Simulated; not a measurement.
# ZrSe3: where the electrons are, part 2 of 4

For ZrSe3 at its listed geometry, this session asks how the density differs from that of free atoms, which states sit where, where a hole goes, where an added electron goes, how the density follows a moved atom, how compression changes the bonding charge and how the functional moves the density.

DFT PBE, scalar-relativistic, plane waves, PAW. The steps go on from the part before.

## Step 5: Removing 0.2 electron a cell

A uniform background keeps the cell neutral, and the atoms stay fixed.

Contents of input.yaml:

```yaml
crystal:
  lattice:
    - [5.4109, 0.0, 0.0]
    - [0.0, 3.7488, 0.0]
    - [-1.2294209091, 0.0, 9.3636349901]
  atoms:
    - { symbol: Zr, position: [0.285, 0.25, 0.656] }
    - { symbol: Zr, position: [0.715, 0.75, 0.344] }
    - { symbol: Se, position: [0.762, 0.25, 0.554] }
    - { symbol: Se, position: [0.238, 0.75, 0.446] }
    - { symbol: Se, position: [0.456, 0.25, 0.174] }
    - { symbol: Se, position: [0.544, 0.75, 0.826] }
    - { symbol: Se, position: [0.888, 0.25, 0.169] }
    - { symbol: Se, position: [0.112, 0.75, 0.831] }
total_charge: 0.2
basis:
  ecutwfc: 500
  fft_grid_basis: typed
kpoints:
  mp_grid: { grid: [6, 8, 4] }
hamiltonian:
  xc: pbe
  pseudopotentials: { kind: paw }
scf:
  occupations: { method: gaussian, width: 0.05 }
output:
  forces: true
  stress: true
  eigenvalues: true
  bader: true
  write_density: true
  volumetric_format: npy
```

Run with:

```console
$ dft run input.yaml --threads 2 --pin off --max-ram 4096MiB --backend cpu --events-out ev --progress --plain --runs-dir out
```

The program printed:

```text
Warning: RAYON_NUM_THREADS=2 ignored (pool sized by the plan → 2); use --threads N
Engine: dft, aarch64-unknown-linux-gnu
Pseudopotentials: kind: paw
Pseudopotential: Zr, paw, valence charge 12, recommended cutoff 420 eV (normal), Zr.paw
Pseudopotential: Se, paw, valence charge 16, recommended cutoff 420 eV (normal), Se.paw
Functional definition: PBE
  parameter kappa = 0.804
  parameter beta = 0.06672455060314922
  exchange = pbe_x(kappa = kappa, mu = beta*pi^2/3)
  correlation = pbe_c(beta = beta)
Crystal: 8 atoms, lattice volume = 189.936 Å³
Basis set: ecut = 500 eV, 4769 PW (Γ), exchange–correlation on 80×60×144 points (8 copies of the dense FFT grid, shifted against one another)
Bands: 72, of which v1, the nominal top of the filled ones, is band 60 counted from 1 (59 counted from 0)
Symmetry: 4 space group operations
Space group: P21/m (ITA 11), of the structure as read, at distance tolerance 5.7e-5 Å
k-points: 70 of 192
Non-local potential: Zr, projectors of the file, l = 0: 3, l = 1: 2, l = 2: 2, l = 3: 2
Non-local potential: Se, projectors of the file, l = 0: 2, l = 1: 2, l = 2: 3, l = 3: 1
PAW form: soft (Blöchl's): semilocal exchange-correlation on the pseudo side does not see the compensation charge
PAW one-centre angular grid: Zr, 590 points (default); XC on 64 Gauss nodes
PAW one-centre angular grid: Se, 590 points (default); XC on 64 Gauss nodes
Initial density: superposition of atomic densities (neutral atoms scaled as one to the charged cell's electrons: chi_scale 0, normalization atom), corrected by the library's trained network
Initial wavefunctions: pseudopotential atomic-orbital guess
Functional: x = pbe(κ = 0.804, μ = 0.2195149727645171), c = pbe(β = 0.06672455060314922)
SCF iter   1: F=—  HF=-41192.514079 eV  |F-HF|=—  |Δ(HF+E_count)|=         —  Δρ=6.00e-3  dr2=1.09e-1  ethr=1.77e-3  ⟨swp⟩=5.5  Hψ=18189  notcnv=0  defer=103
preconditioner: auto → LDOS  [insulator: Δε(μ)=0.049 eV  Ē_g=8.569 eV  σ=0.050 eV  W_gap=0.50  n_scr=52 (ndim 8)  ℏωp=17.8 eV  f_vac=0.062  D(μ)=0.91/eV (n_scr^D=2)  ε∞_Penn≈5.3  β→1.0]
SCF iter   2: F=—  HF=-41192.561902 eV  |F-HF|=—  |Δ(HF+E_count)|=   4.78e-2  Δρ=5.89e-3  dr2=4.11e-1  ethr=9.09e-5  ⟨swp⟩=4.0  Hψ=10977  notcnv=0  defer=356
SCF iter   3: F=—  HF=-41192.508296 eV  |F-HF|=—  |Δ(HF+E_count)|=   5.36e-2  Δρ=3.18e-3  dr2=8.22e-2  ethr=9.09e-5  ⟨swp⟩=3.0  Hψ=7435  notcnv=0  defer=356
SCF iter   4: F=—  HF=-41192.495213 eV  |F-HF|=—  |Δ(HF+E_count)|=   1.31e-2  Δρ=4.69e-4  dr2=2.33e-3  ethr=6.86e-5  ⟨swp⟩=2.0  Hψ=6209  notcnv=0  defer=160
automatic band count: iteration 4 solves 69 bands in place of 72: the levels show a gap, and the empty bands left out lie too high to hold charge; the band table lists the bands solved (type scf.n_extra_bands for more)
SCF iter   5: F=—  HF=-41192.494798 eV  |F-HF|=—  |Δ(HF+E_count)|=   4.15e-4  Δρ=1.11e-4  dr2=3.50e-5  ethr=1.95e-6  ⟨swp⟩=2.0  Hψ=5799  notcnv=0  defer=160
SCF iter   6: F=—  HF=-41192.494874 eV  |F-HF|=—  |Δ(HF+E_count)|=   7.57e-5  Δρ=3.50e-5  dr2=5.01e-6  ethr=2.92e-8  ⟨swp⟩=2.0  Hψ=6623  notcnv=0  defer=160
SCF iter   7: F=—  HF=-41192.494873 eV  |F-HF|=—  |Δ(HF+E_count)|=   2.90e-7  Δρ=9.71e-6  dr2=1.66e-7  ethr=4.18e-9  ⟨swp⟩=2.0  Hψ=5923  notcnv=0  defer=160
SCF iter   8: F=-41192.494873 eV  HF=-41192.494873 eV  |F-HF|=7.41e-9  |Δ(HF+E_count)|=   8.39e-8  Δρ=3.22e-6  dr2=1.19e-8  ethr=8.35e-11  ⟨swp⟩=8.3  Hψ=17545  notcnv=0
SCF 1 converged in 8 iterations: F = -41192.494873 eV  dr2 = 1.19e-8
SCF converged after 8 iterations
Free energy (F): -41192.494873 eV
Harris-Foulkes:  -41192.494873 eV  (|F-HF|=7.41e-9)
Internal energy: -41192.494013 eV  (E = F + TS)
E sigma→0 (E₀):  -41192.494443 eV
Entropy (-TS):   -0.000861 eV (-0.108 meV/atom)
Fermi energy:    9.365823 eV
--- Per-component energies (eV) ---
  E_band       = -2459.935612
  E_kinetic    = 1377.737265
  E_local      = -16409.268423  (includes V_loc(G=0)·N_el)
  E_nonlocal   = -3415.468238
  E_hartree    = 7903.830383
  E_xc         = -950.323873
  E_vxc        = -973.306208  (∫ρ·V_xc dr)
  E_paw        = -17375.589252  (= ΣΔE_a)
  E_vpaw       = 1152.705503  (= ΣTr[D̂ρ^β])
  E_aug_tail   = -0.001235  (compensation charges beyond the density's cutoff)
  E_ewald      = -12323.410640
  E_smearing   = -0.000861  (= −TS)
  E_closure    = -0.000000  (closes the sum)
  E_deformation_potential = 3.184189  (in the stress; not in F)
  Σ components = -41192.494873   (vs F -41192.494873, Δ=0.00e0)
--- Forces (eV/Å), atoms counted from 1 ---
  atom   1  Zr    -0.00077502    -0.00000000     0.25136370
  atom   2  Zr     0.00077502     0.00000000    -0.25136370
  atom   3  Se     0.03569917    -0.00000000     0.34948830
  atom   4  Se    -0.03569917     0.00000000    -0.34948830
  atom   5  Se    -0.36614279     0.00000000    -0.07275527
  atom   6  Se     0.36614279    -0.00000000     0.07275527
  atom   7  Se     0.37507386     0.00000000    -0.10133341
  atom   8  Se    -0.37507386    -0.00000000     0.10133341
  max |Σ_I F_I| component: 5.55e-17 eV/Å
--- Stress (GPa, compression-positive) ---
        3.617524      -0.000000      -0.014562
       -0.000000       2.093653      -0.000000
       -0.014560      -0.000000       3.811536
  P = ⅓ Tr σ = 3.1742 GPa (31.742 kbar)
--- Band table (eV; the first three rows and the last of 70) ---
  k-point 0: bands = ["-39.4880", "-39.4873", "-38.2513", "-38.2513", "-38.1593", "-38.1593", "-38.1555", "-38.1555", "-38.1461", "-38.1460", "-38.1241", "-38.1241", "-38.1113", "-38.1112", "-37.9532", "-37.9530", "-37.9499", "-37.9499", "-37.9386", "-37.9385", "-37.9355", "-37.9355", "-37.4163", "-37.4157", "-37.4132", "-37.4108", "-37.4074", "-37.4072", "-37.4045", "-37.4043", "-37.3997", "-37.3993", "-17.6243", "-17.5958", "-17.5096", "-17.5030", "-17.4491", "-17.4313", "-5.2893", "-4.9625", "-3.3762", "-2.3612", "-1.4393", "-1.4177", "3.6725", "4.0307", "4.9650", "5.0580", "5.3274", "6.4467", "6.6139", "7.0818", "7.5506", "8.5177", "8.7889", "8.9002", "8.9118", "9.0297", "9.4421", "9.5129", "10.3172", "10.6884", "12.2780", "12.4791", "12.6612", "12.7752", "13.0999", "13.1638", "13.1752"]
  k-point 1: bands = ["-39.4880", "-39.4873", "-38.2513", "-38.2513", "-38.1593", "-38.1593", "-38.1555", "-38.1555", "-38.1461", "-38.1460", "-38.1241", "-38.1241", "-38.1113", "-38.1112", "-37.9532", "-37.9530", "-37.9499", "-37.9499", "-37.9386", "-37.9385", "-37.9355", "-37.9355", "-37.4163", "-37.4157", "-37.4132", "-37.4108", "-37.4074", "-37.4072", "-37.4045", "-37.4043", "-37.3997", "-37.3993", "-17.6243", "-17.5959", "-17.5096", "-17.5030", "-17.4491", "-17.4313", "-5.2509", "-5.0142", "-3.3580", "-2.3611", "-1.4400", "-1.4171", "3.7059", "4.0194", "4.5277", "5.0631", "5.9113", "6.4474", "6.5975", "7.1092", "7.5915", "8.4536", "8.5809", "8.8867", "8.9165", "9.0242", "9.4234", "9.4670", "10.2082", "10.8012", "12.2919", "12.4477", "12.6707", "12.7857", "13.0301", "13.1464", "13.1813"]
  k-point 2: bands = ["-39.4880", "-39.4873", "-38.2513", "-38.2513", "-38.1593", "-38.1593", "-38.1555", "-38.1555", "-38.1461", "-38.1460", "-38.1241", "-38.1241", "-38.1113", "-38.1112", "-37.9532", "-37.9530", "-37.9499", "-37.9499", "-37.9386", "-37.9385", "-37.9355", "-37.9355", "-37.4163", "-37.4157", "-37.4132", "-37.4108", "-37.4074", "-37.4072", "-37.4045", "-37.4043", "-37.3997", "-37.3993", "-17.6242", "-17.5960", "-17.5096", "-17.5030", "-17.4491", "-17.4313", "-5.1795", "-5.0985", "-3.3402", "-2.3611", "-1.4406", "-1.4165", "3.7641", "3.9790", "4.3130", "5.0630", "6.3155", "6.4482", "6.5820", "7.2117", "7.6329", "8.0757", "8.5594", "8.8854", "8.9219", "9.0178", "9.4099", "9.4204", "10.1624", "10.8563", "12.2840", "12.4541", "12.6808", "12.7860", "12.9757", "13.1347", "13.1833"]
  k-point 69: bands = ["-39.4818", "-39.4818", "-38.2468", "-38.2468", "-38.1631", "-38.1631", "-38.1540", "-38.1540", "-38.1458", "-38.1458", "-38.1252", "-38.1252", "-38.1127", "-38.1127", "-37.9522", "-37.9522", "-37.9494", "-37.9494", "-37.9381", "-37.9381", "-37.9350", "-37.9350", "-37.4162", "-37.4162", "-37.4120", "-37.4120", "-37.4066", "-37.4066", "-37.4042", "-37.4042", "-37.3993", "-37.3993", "-17.6694", "-17.6694", "-17.5722", "-17.5722", "-17.4262", "-17.4262", "-4.4944", "-4.4944", "-2.5601", "-2.5601", "-2.0892", "-2.0892", "4.4690", "4.4690", "5.7935", "5.7935", "6.0318", "6.0318", "6.6332", "6.6332", "6.9046", "6.9046", "7.4907", "7.4907", "7.9145", "7.9145", "8.1787", "8.1787", "10.2549", "10.2549", "12.1602", "12.1602", "12.4387", "12.4387", "12.9977", "12.9977", "13.7179"]
--- Bader charges: 8 sites ---
  site symbol  charge [e]  shift [e]
     0     Zr      1.8480     0.0008
     1     Zr      1.8479     0.0008
     2     Se     -0.9282     0.0003
     3     Se     -0.9282     0.0003
     4     Se     -0.4110     0.0002
     5     Se     -0.4110     0.0002
     6     Se     -0.4087     0.0002
     7     Se     -0.4087     0.0002
  estimated error of the sums over rays = 5.5e-4 e
```

It took 1.8 min on 2 threads of Arm Neoverse N1, shared host; peak memory 1.1 GiB.

Change of density for each electron removed.

Density after less before, for each carrier, in a lattice plane of the grid's cell (edges 5.41 and 9.44 Å, at 0.250 of the third edge), which holds Zr and Se.

Ten even steps from '0' (-13.36 × 10⁻³ per Å³) to '9' (20.92 × 10⁻³ per Å³):
```
33333333333333
33333333333333
33333333333333
33333333333333
33321123333333
22103102222332
10022200124642
00354510025641
12343321127931
33333333357753
33333333346543
33333333333333
33333333333333
33333333333333
23333211133211
33333355233245
32222364333375
22222112222222
22322112222211
33333223333222
```
Columns run along the first of these edges and rows up along the second, over one cell in 14 and 20 even steps from the bottom left corner. Atoms in the plane (fractional): Zr at (0.28, 0.66), Se at (0.76, 0.55), Se at (0.46, 0.17), Se at (0.89, 0.17).

*Where does the doped charge go?*

- In space (atomic cells sized by Bader volumes, not orbital character) the change of density that the hole brings, screening included, divides as Se about 90 % and Zr about 10 %; this need not match the band edge's orbital character.
- Outside the cores it is densest at the edge of the Se core regions.
- There is almost no counter-flow of charge.

(Part 2 of 4 ends here.)
